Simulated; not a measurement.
# Hf(C5H4Et)(OMe)3 (C10H18HfO3): inputs that go wrong

1 input was typed for Hf(C5H4Et)(OMe)3 (C10H18HfO3). Each is run as it stands; the log then has to tell whether the result can be used.

Program: an electronic-structure code, Gaussian basis. Level of theory: the settings change from run to run. These are calculated values, not measurements.

5 further runs of the same task are left out: 3 that didn't finish, 2 set aside as unsound or not needed. Runs told in other sessions of the task aren't counted.

## 1. The relaxed structure

The geometry comes from an earlier relaxation with PBE-D4/def2-SVP; it is a stationary point, not always the lowest conformer. Hf takes a core potential in def2 sets; no spin-orbit term is included.

32 atoms, charge 0, spin multiplicity 1.

Atoms are counted from 1 here; the program's logs count them from 0.

Bond lengths: Hf1–C2 2.539 Å, Hf1–C5 2.538 Å, Hf1–C6 2.542 Å, Hf1–C7 2.544 Å, Hf1–C8 2.539 Å, Hf1–O18 1.956 Å, Hf1–O23 1.956 Å, Hf1–O28 1.956 Å, C2–C3 1.507 Å, C2–C5 1.431 Å, C2–C8 1.433 Å, C3–C4 1.537 Å, C3–H9 1.111 Å, C3–H10 1.111 Å, C4–H11 1.109 Å, C4–H12 1.109 Å, C4–H13 1.109 Å, C5–C6 1.426 Å and more. Angles: C2–Hf1–C5 32.7°, C2–Hf1–C6 54.4°, C2–Hf1–C7 54.3°, C2–Hf1–C8 32.8°, C2–Hf1–O18 94.9°, C2–Hf1–O23 141.7°, C2–Hf1–O28 98.1°, C5–Hf1–C6 32.6°, C5–Hf1–C7 54.0°, C5–Hf1–C8 53.9°, C5–Hf1–O18 127.4°, C5–Hf1–O23 120.4°, C5–Hf1–O28 84.8°, C6–Hf1–C7 32.6°, C6–Hf1–C8 54.0°, C6–Hf1–O18 138.8°, C6–Hf1–O23 90.2°, C6–Hf1–O28 105.8° and more.

## 2. Try 1

Contents of in.yaml:

```yaml
crystal:
  periodic: [false, false, false]
  atoms:
    - {symbol: Hf, position_ang: [-0.615794, 0.240652, -0.882415]}
    - {symbol: C, position_ang: [0.583374, -0.227260, 1.306334]}
    - {symbol: C, position_ang: [1.961217, -0.838207, 1.307915]}
    - {symbol: C, position_ang: [2.514563, -1.048087, 2.726034]}
    - {symbol: C, position_ang: [-0.660484, -0.932692, 1.367301]}
    - {symbol: C, position_ang: [-1.723460, 0.017284, 1.394837]}
    - {symbol: C, position_ang: [-1.144582, 1.322196, 1.359253]}
    - {symbol: C, position_ang: [0.271450, 1.170933, 1.307286]}
    - {symbol: H, position_ang: [1.934007, -1.810374, 0.771001]}
    - {symbol: H, position_ang: [2.653197, -0.189377, 0.730099]}
    - {symbol: H, position_ang: [1.857285, -1.719524, 3.315009]}
    - {symbol: H, position_ang: [2.581087, -0.086375, 3.274149]}
    - {symbol: H, position_ang: [3.527994, -1.497931, 2.700131]}
    - {symbol: H, position_ang: [-0.771196, -2.025295, 1.374848]}
    - {symbol: H, position_ang: [-2.796502, -0.212315, 1.424422]}
    - {symbol: H, position_ang: [-1.694472, 2.272211, 1.356209]}
    - {symbol: H, position_ang: [1.006691, 1.985492, 1.261940]}
    - {symbol: O, position_ang: [0.888973, 1.185452, -1.699977]}
    - {symbol: C, position_ang: [2.043686, 1.935854, -1.863213]}
    - {symbol: H, position_ang: [2.813528, 1.375319, -2.445107]}
    - {symbol: H, position_ang: [2.505581, 2.211911, -0.882943]}
    - {symbol: H, position_ang: [1.838921, 2.886259, -2.411300]}
    - {symbol: O, position_ang: [-2.235780, 1.070314, -1.598449]}
    - {symbol: C, position_ang: [-3.456314, 1.730052, -1.624046]}
    - {symbol: H, position_ang: [-4.241760, 1.110951, -2.117637]}
    - {symbol: H, position_ang: [-3.386914, 2.690060, -2.187563]}
    - {symbol: H, position_ang: [-3.822631, 1.973652, -0.596494]}
    - {symbol: O, position_ang: [-0.554530, -1.568478, -1.623664]}
    - {symbol: C, position_ang: [-0.484780, -2.949133, -1.735132]}
    - {symbol: H, position_ang: [0.438251, -3.267437, -2.274460]}
    - {symbol: H, position_ang: [-1.356931, -3.356042, -2.298640]}
    - {symbol: H, position_ang: [-0.473685, -3.450055, -0.735748]}
basis:
  gaussian: {orbitals: def2-mTZVP, final_grid: {core_spheres: 1, valence_spheres: 1, degree: 1}}
hamiltonian: {xc: {name: r2SCAN}}
scf: {lower_state_search: full}
output: {forces: true}
```

Started as:

```bash
$ dft run in.yaml --threads 4 --pin off --events-out ev --progress --plain --max-ram 6963MiB
```

The log of the run:

```text
Functional definition: r2SCAN
  name "r2SCAN"
  cite "Furness, Kaplan, Ning, Perdew & Sun, J. Phys. Chem. Lett. 11, 8208 (2020) doi:10.1021/acs.jpclett.0c02405"
  cite "Furness, Kaplan, Ning, Perdew & Sun, J. Phys. Chem. Lett. 11, 9248 (2020) doi:10.1021/acs.jpclett.0c03077"
  parent r2scan
  parameter k0 = 0.174
  parameter k1 = 0.065
  parameter a1 = 4.9479
  exchange = r2scan_x(k0 = k0, k1 = k1, a1 = a1)
  correlation = r2scan_c
3416 factors; their error is unknown
mean field evaluation 1: about -18075.5254 eV, gradient 1.3e2 eV
mean field evaluation 2: about -17959.9606 eV, gradient 2.7e2 eV
mean field evaluation 4: about -18112.0335 eV, gradient 1.9e1 eV
mean field evaluation 8: about -18112.7760 eV, gradient 3.6e-1 eV
mean field evaluation 16: about -18205.7304 eV, gradient 7.2e1 eV
mean field evaluation 32: about -18252.2011 eV, gradient 1.4e-3 eV
mean field evaluation 64: about -18251.0615 eV, gradient 1.3e1 eV
mean field evaluation 96: about -18178.5484 eV, gradient 1.0e2 eV
mean field evaluation 128: about -18251.0807 eV, gradient 9.3e0 eV
a density is far from that of the atoms, so the factors are made again for it
4129 factors; integrals over basis functions are off by at most 3.7e-4 eV
mean field evaluation 160: about -18048.1460 eV, gradient 8.5e1 eV
Error: SIGTERM received: run cancelled behind 164 evaluations of the mean field
```

It took 2 min on 4 threads of Intel Xeon at 2.80GHz, shared host.

What is wrong: The run was stopped at its time limit, after 164 evaluations of the mean field. What it printed up to there is unfinished. Look at the input: basis.gaussian.final_grid.core_spheres is 1; basis.gaussian.final_grid.valence_spheres is 1; basis.gaussian.final_grid.degree is 1. The integration grid is far too coarse, so the exchange-correlation terms carry numerical noise. Remedy: restore the default grid.

## 3. Summary

| try | level | ended | cause | time |
| --- | --- | --- | --- | --- |
| 1 | r2SCAN/def2-mTZVP | timeout | the time limit | 2 min |

In words: 1 timeout.
